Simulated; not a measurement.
# BFH₃OPSi: single points with varied inputs

How do the results and run time of BFH₃OPSi respond when the settings are drawn wide?

The runs use an electronic-structure code, Gaussian basis; the settings change from run to run.

**1. The geometry**

The geometry comes from an earlier relaxation with PBE0-D4 in a triple-zeta def2 set; it is a stationary point, not always the lowest conformer.

8 atoms, charge 0, spin multiplicity 1.

Atoms are counted from 1 here; the program's logs count them from 0.

Bond lengths: F1–B2 1.316 Å, B2–O3 1.361 Å, B2–Si5 2.035 Å, O3–P4 1.722 Å, P4–Si5 2.288 Å, P4–H6 1.427 Å, Si5–H7 1.485 Å, Si5–H8 1.485 Å. Angles: F1–B2–O3 120.9°, F1–B2–Si5 137.7°, O3–B2–Si5 101.4°, B2–O3–P4 106.8°, O3–P4–Si5 81.9°, O3–P4–H6 97.5°, Si5–P4–H6 93.3°, B2–Si5–P4 69.9°, B2–Si5–H7 119.8°, B2–Si5–H8 118.9°, P4–Si5–H7 117.7°, P4–Si5–H8 115.2°, H7–Si5–H8 110.1°.

**2. PBEsol/x2c-TZVPPall**

Set apart from the defaults: atoms shaken by 0.03 Å, finite nuclei, D3(BJ) dispersion.

Input file in.yaml:

```yaml
crystal:
  periodic: [false, false, false]
  atoms:
    - {symbol: F, position_ang: [0.209528, 2.465623, 0.531194]}
    - {symbol: B, position_ang: [-0.040159, 1.151691, 0.384817]}
    - {symbol: O, position_ang: [-0.674027, 0.513556, 1.404293]}
    - {symbol: P, position_ang: [-0.914889, -1.134116, 0.862803]}
    - {symbol: Si, position_ang: [0.204980, -0.298759, -1.008225]}
    - {symbol: H, position_ang: [0.332582, -1.680278, 1.378373]}
    - {symbol: H, position_ang: [1.564148, -0.816320, -1.328224]}
    - {symbol: H, position_ang: [-0.625058, -0.228366, -2.253357]}
basis:
  gaussian: {orbitals: x2c-TZVPPall, nuclear_model: gaussian}
hamiltonian: {xc: {name: PBEsol}, dispersion: d3bj}
output: {forces: true}
```

The run is started by

```sh
dft run in.yaml --threads 2 --pin off --events-out ev --progress --plain --max-ram 4352MiB
```

The program printed, cut to the lines that bear on the results:

```text
Functional definition: PBEsol
  name "PBEsol"
  cite "Perdew et al., Phys. Rev. Lett. 100, 136406 (2008) doi:10.1103/PhysRevLett.100.136406"
  cite "Perdew, Burke & Ernzerhof, Phys. Rev. Lett. 77, 3865 (1996) doi:10.1103/PhysRevLett.77.3865"
  parent pbesol
[...]
1250 factors; their error is unknown
[...]
mean field -22640.66075707 eV, -832.0289364313 hartree, gradient 4.5e-5 eV, S^2 0.000000; 0 other end points of the search recorded, 0 dependent functions left out
[...]
reference -22640.66080060 eV, -832.0289380308 hartree; 27, 27 occupied and 192, 192 virtual orbitals, 1250 factors
Total energy: -22640.74127429 eV, -832.0318953845 hartree
Relativity: scalar
Atom 0 at     0.209528     2.465623     0.531194 Å, force    -0.009820    -0.696332    -0.277735 eV/Å
Atom 1 at    -0.040159     1.151691     0.384817 Å, force     0.157642     1.074000     0.172889 eV/Å
Atom 2 at    -0.674027     0.513556     1.404293 Å, force    -0.170468    -0.487140     0.113083 eV/Å
Atom 3 at    -0.914889    -1.134116     0.862803 Å, force     0.472063     0.145276    -0.204855 eV/Å
Atom 4 at     0.204980    -0.298759    -1.008225 Å, force    -0.356340    -0.065563     0.194763 eV/Å
Atom 5 at     0.332582    -1.680278     1.378373 Å, force    -0.225172     0.095898    -0.019809 eV/Å
Atom 6 at     1.564148    -0.816320    -1.328224 Å, force     0.111743    -0.065244     0.005537 eV/Å
Atom 7 at    -0.625058    -0.228366    -2.253357 Å, force     0.020351    -0.000895     0.016126 eV/Å
Dipole moment:     0.139981    -0.339809    -0.242809 e Å
```

It took 3.9 s on 2 threads of Arm Neoverse V1, shared host; peak memory 0.28 GiB.

Largest force 1.099 eV/Å, dipole 2.12 D.

**3. wB97X-V/6-31++G****

Set apart from the defaults: density fitting with cc-pVTZ-jkfit.

Input file in.yaml:

```yaml
crystal:
  periodic: [false, false, false]
  atoms:
    - {symbol: F, position_ang: [0.234527, 2.447974, 0.503239]}
    - {symbol: B, position_ang: [-0.041072, 1.166992, 0.385209]}
    - {symbol: O, position_ang: [-0.656166, 0.489348, 1.392200]}
    - {symbol: P, position_ang: [-0.860402, -1.132476, 0.849615]}
    - {symbol: Si, position_ang: [0.181726, -0.298076, -1.009052]}
    - {symbol: H, position_ang: [0.348425, -1.664097, 1.390157]}
    - {symbol: H, position_ang: [1.537606, -0.812220, -1.330585]}
    - {symbol: H, position_ang: [-0.652346, -0.254646, -2.236582]}
basis:
  gaussian: {orbitals: "6-31++G**", fitting: {mean_field: cc-pVTZ-jkfit}}
hamiltonian: {xc: {name: wB97X-V}}
output: {forces: true}
```

Launched as before.

The program printed, cut to the lines that bear on the results:

```text
Functional definition: wB97X-V
  name "wB97X-V"
  cite "Mardirossian & Head-Gordon, Phys. Chem. Chem. Phys. 16, 9904 (2014) doi:10.1039/C3CP54374A"
  cite "Becke, J. Chem. Phys. 107, 8554 (1997) doi:10.1063/1.475007"
  cite "Vydrov & Van Voorhis, J. Chem. Phys. 133, 244103 (2010) doi:10.1063/1.3521275"
[...]
      + integral(e_c_pw_opposite_spin*poly(b97_u_opposite, cos0, cos1)) + vv10(b, c)
569 factors; integrals over basis functions are off by at most 2.0e-1 eV
569 factors; integrals over basis functions are off by at most 1.0e-3 eV
[...]
mean field -22652.49359290 eV, -832.4637851274 hartree, gradient 8.1e-5 eV, S^2 0.000000; 0 other end points of the search recorded, 0 dependent functions left out
[...]
reference -22652.49358902 eV, -832.4637849848 hartree; 27, 27 occupied and 94, 94 virtual orbitals, 569 factors
Total energy: -22652.49358902 eV, -832.4637849848 hartree
Atom 0 at     0.234527     2.447974     0.503239 Å, force     0.169683     0.697844     0.028792 eV/Å
Atom 1 at    -0.041072     1.166992     0.385209 Å, force    -0.020359    -0.393399    -0.192545 eV/Å
Atom 2 at    -0.656166     0.489348     1.392200 Å, force    -0.043366     0.299021     0.321373 eV/Å
Atom 3 at    -0.860402    -1.132476     0.849615 Å, force     0.038295    -0.610493    -0.183709 eV/Å
Atom 4 at     0.181726    -0.298076    -1.009052 Å, force    -0.052078     0.011161    -0.085552 eV/Å
Atom 5 at     0.348425    -1.664097     1.390157 Å, force    -0.078224     0.009237     0.052143 eV/Å
Atom 6 at     1.537606    -0.812220    -1.330585 Å, force    -0.016586    -0.017050     0.038369 eV/Å
Atom 7 at    -0.652346    -0.254646    -2.236582 Å, force     0.002634     0.003679     0.021129 eV/Å
Dipole moment:     0.218833    -0.342959    -0.345820 e Å
```

It took 8 s on 2 threads of Arm Neoverse V1, shared host; peak memory 0.33 GiB.

Largest force 0.719 eV/Å, dipole 2.56 D.

**4. CAM-B3LYP/cc-pVTZ**

Options: charge +1, multiplicity 2, atoms shaken by 0.15 Å, finite nuclei, a point charge of -1.00 e beside it, high accuracy.

Input file in.yaml:

```yaml
crystal:
  periodic: [false, false, false]
  atoms:
    - {symbol: F, position_ang: [0.392114, 2.699902, 0.561811]}
    - {symbol: B, position_ang: [-0.226559, 1.374291, 0.366646]}
    - {symbol: O, position_ang: [-0.913884, 0.541993, 1.377085]}
    - {symbol: P, position_ang: [-1.120693, -0.868659, 1.162756]}
    - {symbol: Si, position_ang: [0.371360, -0.093125, -1.036120]}
    - {symbol: H, position_ang: [0.520730, -1.611364, 1.462961]}
    - {symbol: H, position_ang: [1.506195, -0.790076, -1.125758]}
    - {symbol: H, position_ang: [-0.718866, 0.043210, -2.272522]}
basis:
  gaussian: {orbitals: cc-pVTZ, nuclear_model: gaussian, point_charges: [{charge: -1.00, position_ang: [5.794, 0.436, -0.560]}]}
total_charge: 1
magnetization: {spin_polarized: true, initial_magnetization: 1}
hamiltonian: {xc: {name: CAM-B3LYP}}
accuracy: high
```

Launched as before.

The program printed, cut to the lines that bear on the results:

```text
Functional definition: CAM-B3LYP
  name "CAM-B3LYP"
  cite "Yanai, Tew & Handy, Chem. Phys. Lett. 393, 51 (2004) doi:10.1016/j.cplett.2004.06.011"
  cite "Iikura, Tsuneda, Yanai & Hirao, J. Chem. Phys. 115, 3540 (2001) doi:10.1063/1.1383587"
  cite "Becke, Phys. Rev. A 38, 3098 (1988) doi:10.1103/PhysRevA.38.3098"
  cite "Lee, Yang & Parr, Phys. Rev. B 37, 785 (1988) doi:10.1103/PhysRevB.37.785"
  cite "Vosko, Wilk & Nusair, Can. J. Phys. 58, 1200 (1980) doi:10.1139/p80-159"
[...]
  # Exact exchange under (alpha + beta erf(omega r))/r, Becke's under what is left of 1/r.
[...]
3474 factors; integrals over basis functions are off by at most 3.5e-9 eV
561 factors; integrals over basis functions are off by at most 1.8e-9 eV
[...]
mean field -22648.93274097 eV, -832.3329262326 hartree, gradient 7.3e-8 eV, S^2 0.756332; 2 other end points of the search recorded, 0 dependent functions left out
reference -22648.93276208 eV, -832.3329270084 hartree; 27, 26 occupied and 173, 174 virtual orbitals, 3474 factors
Total energy: -22648.93276208 eV, -832.3329270084 hartree
```

It took 41 s on 2 threads of Arm Neoverse V1, shared host; peak memory 1.6 GiB.

⟨S²⟩ 0.756.

**5. PBE0-DH/cc-pVTZ-DK**

Input file in.yaml:

```yaml
crystal:
  periodic: [false, false, false]
  atoms:
    - {symbol: F, position_ang: [0.234527, 2.447974, 0.503239]}
    - {symbol: B, position_ang: [-0.041072, 1.166992, 0.385209]}
    - {symbol: O, position_ang: [-0.656166, 0.489348, 1.392200]}
    - {symbol: P, position_ang: [-0.860402, -1.132476, 0.849615]}
    - {symbol: Si, position_ang: [0.181726, -0.298076, -1.009052]}
    - {symbol: H, position_ang: [0.348425, -1.664097, 1.390157]}
    - {symbol: H, position_ang: [1.537606, -0.812220, -1.330585]}
    - {symbol: H, position_ang: [-0.652346, -0.254646, -2.236582]}
basis:
  gaussian: {orbitals: cc-pVTZ-DK}
hamiltonian: {xc: {name: PBE0-DH}}
output: {forces: true}
```

The command is unchanged.

The program printed, cut to the lines that bear on the results:

```text
Functional definition: PBE0-DH
  name "PBE0-DH"
  cite "Brémond & Adamo, J. Chem. Phys. 135, 024106 (2011) doi:10.1063/1.3604569"
  cite "Perdew, Burke & Ernzerhof, Phys. Rev. Lett. 77, 3865 (1996) doi:10.1103/PhysRevLett.77.3865"
[...]
1190 factors; integrals over basis functions are off by at most 9.3e-4 eV
[...]
mean field -22686.07155233 eV, -833.6977523767 hartree, gradient 7.5e-6 eV, S^2 0.000000; 0 other end points of the search recorded, 0 dependent functions left out
13 core orbitals not correlated: weight in the atoms' cores, before any rotation towards them, 1.000 or more for the frozen orbitals, at most 0.000 for the correlated occupied ones
reference -22686.07157333 eV, -833.6977531484 hartree; 14, 14 occupied and 173, 173 virtual orbitals, 1190 factors
second order -28.20860516 eV of doubles, -0.00000000 eV of singles
[...]
Total energy: -22689.59764898 eV, -833.8273340383 hartree
Relativity: scalar
Atom 0 at     0.234527     2.447974     0.503239 Å, force    -0.057607    -0.276155    -0.030253 eV/Å
Atom 1 at    -0.041072     1.166992     0.385209 Å, force    -0.019693     0.175629     0.152188 eV/Å
Atom 2 at    -0.656166     0.489348     1.392200 Å, force     0.086515     0.057299    -0.164502 eV/Å
Atom 3 at    -0.860402    -1.132476     0.849615 Å, force     0.097917    -0.016519     0.021324 eV/Å
Atom 4 at     0.181726    -0.298076    -1.009052 Å, force     0.002640     0.015126    -0.023084 eV/Å
Atom 5 at     0.348425    -1.664097     1.390157 Å, force    -0.082206     0.035320    -0.025237 eV/Å
Atom 6 at     1.537606    -0.812220    -1.330585 Å, force    -0.064650     0.015023     0.016129 eV/Å
Atom 7 at    -0.652346    -0.254646    -2.236582 Å, force     0.037084    -0.005723     0.053436 eV/Å
Dipole moment:     0.165250    -0.298471    -0.269230 e Å
```

It took 17 s on 2 threads of Arm Neoverse V1, shared host; peak memory 0.63 GiB.

Largest force 0.284 eV/Å, dipole 2.09 D.

**6. wB97M-V/ANO-RCC-VTZP**

Set apart from the defaults: coordinates scaled by 1.12.

Input file in.yaml:

```yaml
crystal:
  periodic: [false, false, false]
  atoms:
    - {symbol: F, position_ang: [0.262670, 2.741731, 0.563628]}
    - {symbol: B, position_ang: [-0.046000, 1.307031, 0.431434]}
    - {symbol: O, position_ang: [-0.734906, 0.548069, 1.559264]}
    - {symbol: P, position_ang: [-0.963650, -1.268373, 0.951569]}
    - {symbol: Si, position_ang: [0.203533, -0.333845, -1.130138]}
    - {symbol: H, position_ang: [0.390236, -1.863788, 1.556975]}
    - {symbol: H, position_ang: [1.722118, -0.909687, -1.490255]}
    - {symbol: H, position_ang: [-0.730628, -0.285203, -2.504972]}
basis:
  gaussian: {orbitals: ANO-RCC-VTZP}
hamiltonian: {xc: {name: wB97M-V}}
```

Launched as before.

The program printed, cut to the lines that bear on the results:

```text
Functional definition: wB97M-V
  name "wB97M-V"
  cite "Mardirossian & Head-Gordon, J. Chem. Phys. 144, 214110 (2016) doi:10.1063/1.4952647"
  cite "Becke, J. Chem. Phys. 107, 8554 (1997) doi:10.1063/1.475007"
  cite "Vydrov & Van Voorhis, J. Chem. Phys. 133, 244103 (2010) doi:10.1063/1.3521275"
  # Of w^i u^j: cxij and so on, Table III.
[...]
  gx(w, u) = 1 - cx + cx01*u + cx10*w
  gss(w, u) = css00 + css04*u^4 + css10*w + css20*w^2 + css43*w^4*u^3
  gos(w, u) = cos00 + cos10*w + (cos20 + cos21*u)*w^2 + (cos60 + cos61*u)*w^6
[...]
      + integral(e_c_pw_mod_opposite_spin*gos(b97_w_opposite, b97_u_opposite)) + vv10(b, c)
1544 factors; their error is unknown
380 factors; integrals over basis functions are off by at most 2.0e-5 eV
[...]
mean field -22698.48352453 eV, -834.1538839417 hartree, gradient 5.6e-5 eV, S^2 0.000000; 0 other end points of the search recorded, 0 dependent functions left out
reference -22698.48360576 eV, -834.1538869268 hartree; 27, 27 occupied and 173, 173 virtual orbitals, 1544 factors
Total energy: -22698.48360576 eV, -834.1538869268 hartree
Relativity: scalar
```

It took 24 s on 2 threads of Arm Neoverse V1, shared host; peak memory 0.66 GiB.

**7. revPBE/ANO-RCC-VTZP**

Options: unrestricted orbitals, D3(BJ) with three-body dispersion.

Input file in.yaml:

```yaml
crystal:
  periodic: [false, false, false]
  atoms:
    - {symbol: F, position_ang: [0.234527, 2.447974, 0.503239]}
    - {symbol: B, position_ang: [-0.041072, 1.166992, 0.385209]}
    - {symbol: O, position_ang: [-0.656166, 0.489348, 1.392200]}
    - {symbol: P, position_ang: [-0.860402, -1.132476, 0.849615]}
    - {symbol: Si, position_ang: [0.181726, -0.298076, -1.009052]}
    - {symbol: H, position_ang: [0.348425, -1.664097, 1.390157]}
    - {symbol: H, position_ang: [1.537606, -0.812220, -1.330585]}
    - {symbol: H, position_ang: [-0.652346, -0.254646, -2.236582]}
basis:
  gaussian: {orbitals: ANO-RCC-VTZP}
magnetization: {spin_polarized: true, initial_magnetization: 0}
hamiltonian: {xc: {name: revPBE}, dispersion: d3bjatm}
output: {forces: true}
```

Same command.

The program printed, cut to the lines that bear on the results:

```text
Functional definition: revPBE
  name "revPBE"
  cite "Zhang & Yang, Phys. Rev. Lett. 80, 890 (1998) doi:10.1103/PhysRevLett.80.890"
  cite "Perdew, Burke & Ernzerhof, Phys. Rev. Lett. 77, 3865 (1996) doi:10.1103/PhysRevLett.77.3865"
[...]
1544 factors; their error is unknown
[...]
mean field -22698.98956548 eV, -834.1724806036 hartree, gradient 2.3e-5 eV, S^2 0.000000; 0 other end points of the search recorded, 0 dependent functions left out
[...]
reference -22698.98964555 eV, -834.1724835462 hartree; 27, 27 occupied and 173, 173 virtual orbitals, 1544 factors
Total energy: -22699.46019059 eV, -834.1897757574 hartree
Relativity: scalar
Atom 0 at     0.234527     2.447974     0.503239 Å, force     0.183940     0.812731     0.048578 eV/Å
Atom 1 at    -0.041072     1.166992     0.385209 Å, force     0.141009    -0.295590    -0.497093 eV/Å
Atom 2 at    -0.656166     0.489348     1.392200 Å, force    -0.256411     0.370619     0.854668 eV/Å
Atom 3 at    -0.860402    -1.132476     0.849615 Å, force    -0.460781    -0.756817    -0.147310 eV/Å
Atom 4 at     0.181726    -0.298076    -1.009052 Å, force     0.097034     0.029605    -0.132627 eV/Å
Atom 5 at     0.348425    -1.664097     1.390157 Å, force     0.227920    -0.093204     0.088055 eV/Å
Atom 6 at     1.537606    -0.812220    -1.330585 Å, force     0.174807    -0.063556    -0.054284 eV/Å
Atom 7 at    -0.652346    -0.254646    -2.236582 Å, force    -0.107518    -0.003787    -0.159989 eV/Å
Dipole moment:     0.146037    -0.253197    -0.226601 e Å
```

Wall time 13 s (2 threads of Arm Neoverse V1, shared host); peak memory 0.41 GiB.

Largest force 0.966 eV/Å, dipole 1.78 D, ⟨S²⟩ 0.000.

**8. wB97M-V/aug-cc-pVTZ**

Options: the search for lower states set to light.

in.yaml: that of step 7 with these lines changed.

```diff
@@ -12,5 +12,5 @@
 basis:
-  gaussian: {orbitals: ANO-RCC-VTZP}
-magnetization: {spin_polarized: true, initial_magnetization: 0}
-hamiltonian: {xc: {name: revPBE}, dispersion: d3bjatm}
+  gaussian: {orbitals: aug-cc-pVTZ}
+hamiltonian: {xc: {name: wB97M-V}}
+scf: {lower_state_search: light}
 output: {forces: true}
```

Same command.

The program printed, cut to the lines that bear on the results:

```text
Functional definition: wB97M-V
  name "wB97M-V"
  cite "Mardirossian & Head-Gordon, J. Chem. Phys. 144, 214110 (2016) doi:10.1063/1.4952647"
  cite "Becke, J. Chem. Phys. 107, 8554 (1997) doi:10.1063/1.475007"
  cite "Vydrov & Van Voorhis, J. Chem. Phys. 133, 244103 (2010) doi:10.1063/1.3521275"
  # Of w^i u^j: cxij and so on, Table III.
[...]
  gx(w, u) = 1 - cx + cx01*u + cx10*w
  gss(w, u) = css00 + css04*u^4 + css10*w + css20*w^2 + css43*w^4*u^3
  gos(w, u) = cos00 + cos10*w + (cos20 + cos21*u)*w^2 + (cos60 + cos61*u)*w^6
[...]
      + integral(e_c_pw_mod_opposite_spin*gos(b97_w_opposite, b97_u_opposite)) + vv10(b, c)
1523 factors; their error is unknown
499 factors; integrals over basis functions are off by at most 1.9e-5 eV
[...]
mean field -22658.02986171 eV, -832.6672392537 hartree, gradient 2.2e-5 eV, S^2 0.000000; 0 other end points of the search recorded, 0 dependent functions left out
[...]
reference -22658.02994426 eV, -832.6672422873 hartree; 27, 27 occupied and 280, 280 virtual orbitals, 1523 factors
Total energy: -22658.02994426 eV, -832.6672422873 hartree
Atom 0 at     0.234527     2.447974     0.503239 Å, force     0.065214     0.254639    -0.000418 eV/Å
Atom 1 at    -0.041072     1.166992     0.385209 Å, force     0.005537    -0.108146    -0.071784 eV/Å
Atom 2 at    -0.656166     0.489348     1.392200 Å, force     0.003489     0.145751     0.099972 eV/Å
Atom 3 at    -0.860402    -1.132476     0.849615 Å, force    -0.019157    -0.357153    -0.008029 eV/Å
Atom 4 at     0.181726    -0.298076    -1.009052 Å, force     0.053311    -0.007618    -0.125952 eV/Å
Atom 5 at     0.348425    -1.664097     1.390157 Å, force    -0.058409     0.038128    -0.027120 eV/Å
Atom 6 at     1.537606    -0.812220    -1.330585 Å, force    -0.118316     0.038461     0.031186 eV/Å
Atom 7 at    -0.652346    -0.254646    -2.236582 Å, force     0.068331    -0.004062     0.102145 eV/Å
Dipole moment:     0.157140    -0.301083    -0.279949 e Å
```

It took 36 s on 2 threads of Arm Neoverse V1, shared host; peak memory 1.5 GiB.

Largest force 0.358 eV/Å, dipole 2.11 D.

**9. rPW86-PBE/aug-cc-pVDZ**

This run has unrestricted orbitals, density fitting with def2-universal-jkfit, finite nuclei, rVV10 dispersion.

in.yaml: that of step 8 with these lines changed.

```diff
@@ -12,5 +12,5 @@
 basis:
-  gaussian: {orbitals: aug-cc-pVTZ}
-hamiltonian: {xc: {name: wB97M-V}}
-scf: {lower_state_search: light}
+  gaussian: {orbitals: aug-cc-pVDZ, fitting: {mean_field: def2-universal-jkfit}, nuclear_model: gaussian}
+magnetization: {spin_polarized: true, initial_magnetization: 0}
+hamiltonian: {xc: {name: rPW86-PBE}, dispersion: rvv10}
 output: {forces: true}
```

Launched as before.

The program printed, cut to the lines that bear on the results:

```text
Functional definition: rPW86-PBE+rVV10
  name "rPW86-PBE+rVV10"
  cite "Murray, Lee & Langreth, J. Chem. Theory Comput. 5, 2754 (2009) doi:10.1021/ct900365q"
  cite "Perdew, Burke & Ernzerhof, Phys. Rev. Lett. 77, 3865 (1996) doi:10.1103/PhysRevLett.77.3865"
  cite "Vydrov & Van Voorhis, J. Chem. Phys. 133, 244103 (2010) doi:10.1063/1.3521275"
  cite "Sabatini, Gorni & de Gironcoli, Phys. Rev. B 87, 041108(R) (2013) doi:10.1103/PhysRevB.87.041108"
  parent "pbe"
[...]
539 factors; integrals over basis functions are off by at most 3.5e-1 eV
[...]
mean field -22679.37026349 eV, -833.4514845540 hartree, gradient 2.0e-5 eV, S^2 0.000000; 0 other end points of the search recorded, 0 dependent functions left out
[...]
reference -22679.37043289 eV, -833.4514907793 hartree; 27, 27 occupied and 123, 123 virtual orbitals, 539 factors
Total energy: -22679.37043289 eV, -833.4514907793 hartree
Atom 0 at     0.234527     2.447974     0.503239 Å, force     0.297494     1.383642     0.116045 eV/Å
Atom 1 at    -0.041072     1.166992     0.385209 Å, force     0.060275    -0.762969    -0.585546 eV/Å
Atom 2 at    -0.656166     0.489348     1.392200 Å, force    -0.129563     1.183133     1.109630 eV/Å
Atom 3 at    -0.860402    -1.132476     0.849615 Å, force    -0.930088    -1.675349    -0.316140 eV/Å
Atom 4 at     0.181726    -0.298076    -1.009052 Å, force     0.148894     0.179219    -0.213542 eV/Å
Atom 5 at     0.348425    -1.664097     1.390157 Å, force     0.445372    -0.193569     0.214472 eV/Å
Atom 6 at     1.537606    -0.812220    -1.330585 Å, force     0.285952    -0.111605    -0.070066 eV/Å
Atom 7 at    -0.652346    -0.254646    -2.236582 Å, force    -0.178336    -0.002502    -0.254852 eV/Å
Dipole moment:     0.150747    -0.272138    -0.240436 e Å
```

Run time: 18 s. Hardware: 2 threads of Arm Neoverse V1, shared host; peak memory 0.35 GiB.

Largest force 1.942 eV/Å, dipole 1.89 D, ⟨S²⟩ 0.000.

**10. All runs side by side**

| level | charge | multiplicity | geometry | functions | energy (eV) | time |
| --- | --- | --- | --- | --- | --- | --- |
| PBEsol/x2c-TZVPPall | 0 | 1 | shaken | 219 | -22640.741 | 3.9 s |
| wB97X-V/6-31++G** | 0 | 1 | relaxed | 121 | -22652.494 | 8 s |
| CAM-B3LYP/cc-pVTZ | 1 | 2 | shaken, point charge | 200 | -22648.933 | 41 s |
| PBE0-DH/cc-pVTZ-DK | 0 | 1 | relaxed | 200 | -22689.598 | 17 s |
| wB97M-V/ANO-RCC-VTZP | 0 | 1 | scaled | 200 | -22698.484 | 24 s |
| revPBE/ANO-RCC-VTZP | 0 | 1 | relaxed | 200 | -22699.460 | 13 s |
| wB97M-V/aug-cc-pVTZ | 0 | 1 | relaxed | 307 | -22658.030 | 36 s |
| rPW86-PBE/aug-cc-pVDZ | 0 | 1 | relaxed | 150 | -22679.370 | 18 s |

**11. Summary of results**

| quantity | value |
| --- | --- |
| runs | 8 |
| quickest | PBEsol/x2c-TZVPPall, 3.9 s |
| slowest | CAM-B3LYP/cc-pVTZ, 41 s |
| spread of total energies, same state and geometry | 47.0 eV |
| dipole, same state and geometry | 1.78 to 2.56 D |

What this shows: CAM-B3LYP/cc-pVTZ took 11 times as long as PBEsol/x2c-TZVPPall. The jobs differ in tasks and options as well as level. The totals spread over 47 eV; they can't be compared across methods or bases. Some of these runs are scalar-relativistic and others not, which shifts the totals of all-electron atoms past neon by eV; core potentials, where a basis has them, take the core out of the total altogether. At the PBE0-D4/def2-TZVP geometry and in the same state, runs without warnings or point charges leave forces up to 1.94 eV/Å (rPW86-PBE/aug-cc-pVDZ). At that geometry and state the dipole changes by 44 % between the lowest and highest value.
